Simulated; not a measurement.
# Ga2PH (singlet): correlated methods under varied settings at a displaced geometry (v1), part 2 of 2

Gaussian basis; the settings change from run to run. Earlier steps stand in the parts before.

### 10 BCCD(T) on UHF/cc-pVDZ

Contents of in.yaml:

```yaml
crystal:
  periodic: [false, false, false]
  atoms:
    - {symbol: Ga, position_ang: [-0.007850, 0.264966, 1.725842]}
    - {symbol: Ga, position_ang: [-0.008683, 0.245645, -1.605696]}
    - {symbol: P, position_ang: [0.039281, -1.191349, -0.180670]}
    - {symbol: H, position_ang: [-0.063496, 1.288991, -2.758976]}
basis:
  gaussian: {orbitals: cc-pVDZ}
magnetization: {spin_polarized: true, initial_magnetization: 0}
correlation: {method: bccd_t, electrons: outside_noble_gas, diis_vectors: 1}
accuracy: high
scf: {omitted_lower_state_checks: [cluster_reference]}
```

Launch:

```
$ dft run in.yaml --threads 1 --pin off --events-out ev --progress --plain --max-ram 2393MiB
```

What it wrote:

```text
Functional definition: HF
  name "HF"
  cite "Fock, Z. Phys. 61, 126 (1930) doi:10.1007/BF01340294"
  parent pbe
  exchange = exact_x
  correlation = 0
these checks for a lower state are left out or cut short: cluster_reference
1623 factors; integrals over basis functions are off by at most 4.4e-9 eV
mean field evaluation 1: about -113952.8386 eV, gradient 1.3e1 eV
mean field evaluation 2: about -113952.8512 eV, gradient 1.3e1 eV
mean field evaluation 4: about -113954.4776 eV, gradient 1.3e0 eV
mean field evaluation 8: about -113954.5088 eV, gradient 1.9e-3 eV
mean field evaluation 16: about -113954.4729 eV, gradient 3.8e-1 eV
mean field evaluation 32: about -113953.2762 eV, gradient 5.2e0 eV
mean field -113954.50876274 eV, -4187.7509558906 hartree, gradient 4.9e-8 eV, S^2 0.000000; 6 other end points of the search recorded, 0 dependent functions left out
33 core orbitals not correlated: weight in the atoms' cores, before any rotation towards them, 0.996 or more for the frozen orbitals, at most 0.005 for the correlated occupied ones
reference -113954.50876274 eV, -4187.7509558906 hartree; 6, 6 occupied and 38, 38 virtual orbitals, 1623 factors
second order -5.96180036 eV of doubles, -0.00000000 eV of singles
cycle   1  -6.42773255 eV  change   -4.7e-1 eV  update   9.8e-2
cycle   2  -6.67432522 eV  change   -2.5e-1 eV  update   3.5e-2
cycle   3  -6.69652022 eV  change   -2.2e-2 eV  update   2.2e-2
cycle   4  -6.72728635 eV  change   -3.1e-2 eV  update   9.8e-3
cycle   5  -6.73529636 eV  change   -8.0e-3 eV  update   6.6e-3
cycle   6  -6.74075522 eV  change   -5.5e-3 eV  update   3.4e-3
cycle   7  -6.74143165 eV  change   -6.8e-4 eV  update   2.5e-3
cycle   8  -6.74266892 eV  change   -1.2e-3 eV  update   1.5e-3
cycle   9  -6.74279009 eV  change   -1.2e-4 eV  update   1.1e-3
cycle  10  -6.74307161 eV  change   -2.8e-4 eV  update   6.6e-4
cycle  11  -6.74299518 eV  change    7.6e-5 eV  update   5.1e-4
cycle  12  -6.74306111 eV  change   -6.6e-5 eV  update   3.4e-4
cycle  13  -6.74300170 eV  change    5.9e-5 eV  update   2.5e-4
cycle  14  -6.74303555 eV  change   -3.4e-5 eV  update   1.6e-4
cycle  15  -6.74300762 eV  change    2.8e-5 eV  update   1.2e-4
cycle  16  -6.74301367 eV  change   -6.0e-6 eV  update   8.2e-5
cycle  17  -6.74299500 eV  change    1.9e-5 eV  update   6.1e-5
cycle  18  -6.74300216 eV  change   -7.2e-6 eV  update   3.7e-5
cycle  19  -6.74299490 eV  change    7.3e-6 eV  update   2.8e-5
cycle  20  -6.74299612 eV  change   -1.2e-6 eV  update   1.9e-5
cycle  21  -6.74299163 eV  change    4.5e-6 eV  update   1.5e-5
cycle  22  -6.74299340 eV  change   -1.8e-6 eV  update   8.9e-6
cycle  23  -6.74299151 eV  change    1.9e-6 eV  update   6.6e-6
cycle  24  -6.74299183 eV  change   -3.2e-7 eV  update   4.5e-6
cycle  25  -6.74299085 eV  change    9.8e-7 eV  update   3.4e-6
cycle  26  -6.74299120 eV  change   -3.5e-7 eV  update   2.1e-6
cycle  27  -6.74299079 eV  change    4.1e-7 eV  update   1.5e-6
cycle  28  -6.74299084 eV  change   -4.8e-8 eV  update   1.1e-6
cycle  29  -6.74299071 eV  change    1.3e-7 eV  update   8.0e-7
cycle  30  -6.74299077 eV  change   -5.6e-8 eV  update   5.1e-7
cycle  31  -6.74299071 eV  change    5.1e-8 eV  update   3.6e-7
cycle  32  -6.74299068 eV  change    3.5e-8 eV  update   2.5e-7
cycle  33  -6.74299061 eV  change    7.0e-8 eV  update   1.9e-7
cycle  34  -6.74299058 eV  change    2.7e-8 eV  update   1.3e-7
cycle  35  -6.74299060 eV  change   -1.7e-8 eV  update   9.4e-8
cycle  36  -6.74299059 eV  change    6.2e-9 eV  update   7.1e-8
cycle  37  -6.74299062 eV  change   -2.4e-8 eV  update   5.4e-8
cycle  38  -6.74299062 eV  change   6.1e-10 eV  update   4.4e-8
cycle  39  -6.74299063 eV  change   -1.1e-8 eV  update   3.9e-8
cycle  40  -6.74299082 eV  change   -1.9e-7 eV  update   2.0e-7
cycle  41  -6.74299092 eV  change   -1.1e-7 eV  update   8.8e-8
cycle  42  -6.74299092 eV  change   8.5e-10 eV  update   4.0e-8
cycle  43  -6.74299093 eV  change   -7.5e-9 eV  update   2.1e-8
cycle  44  -6.74299092 eV  change    4.9e-9 eV  update   1.2e-8
cycle  45  -6.74299092 eV  change   -1.2e-9 eV  update   8.8e-9
cycle  46  -6.74299092 eV  change    1.4e-9 eV  update   6.3e-9
cycle  47  -6.74299092 eV  change  -5.9e-10 eV  update   4.3e-9
cycle  48  -6.74299092 eV  change   8.2e-10 eV  update   2.9e-9
cycle  49  -6.74299092 eV  change  -2.6e-10 eV  update   2.0e-9
cycle  50  -6.74299092 eV  change   3.2e-10 eV  update   1.5e-9
perturbative correction -0.36062665 eV, -0.0132527850 hartree
Total energy: -113961.61238032 eV, -4188.0120090214 hartree
Checks for a lower state left out: cluster_reference
```

Run time: 22 s. Hardware: 1 thread of Arm Neoverse V1, shared host; peak memory 0.36 GiB.

From the report: ⟨S²⟩ of the determinant 0.000 (pure singlet: 0.00); correlation -7.1036 eV; largest double amplitude 0.07.

### 11 All runs side by side

Where basis and cores are those of an earlier RCCSDT(Q)/cc-pVDZ run (-113961.6732 eV), and the records show the same count of frozen orbitals and kind of state, the miss against it is given; a blank cell means that this couldn't be shown.

```tsv
level	correlated	functions	energy (eV)	from RCCSDT(Q) (meV)	time
MP2 on RHF/cc-pVDZ	outside noble gas	77	-113960.4626	1210.6	1.5 s
BCCD on RHF/cc-pVDZ (relativity set)	valence	77	-114800.5508		5.5 s
BCCD on UHF/cc-pVDZ	outside noble gas	77	-113961.2515	421.7	3.5 s
CCSD(T) on UHF/cc-pVDZ	outside noble gas	77	-113961.6099	63.3	3.3 s
BCCD on UHF/cc-pVDZ	outside noble gas	77	-113961.2463	426.9	27 s
CISD/def2-mTZVP	outside noble gas	97	-113962.0312		16 s
CCSD(T)/cc-pVDZ (on r2SCAN orbitals)	valence	77	-113962.7472		30 s
BCCD on RHF/cc-pVDZ	valence	77	-113962.3113		5.5 s
BCCD(T) on UHF/cc-pVDZ	outside noble gas	77	-113961.6124	60.8	22 s
```

### 12 Results

What follows sums up all 2 parts.

| quantity | value |
| --- | --- |
| runs | 9 |
| quickest | MP2 on RHF/cc-pVDZ, 1.5 s |
| slowest | CCSD(T)/cc-pVDZ (on r2SCAN orbitals), 30 s |

What this shows: Total energies in different bases, with other cores or another treatment of relativity can't be set against each other. «valence» and «outside noble gas» are the program's key words; the logs give how many orbitals each freezes, and for Ga to Kr the 3d shell needn't follow the word's plain sense. CCSD(T)/cc-pVDZ (on r2SCAN orbitals) took 20 times as long as MP2 on RHF/cc-pVDZ; the jobs differ in more than the method. Among the correlated runs with a miss given, it spans +61 to +1211 meV.
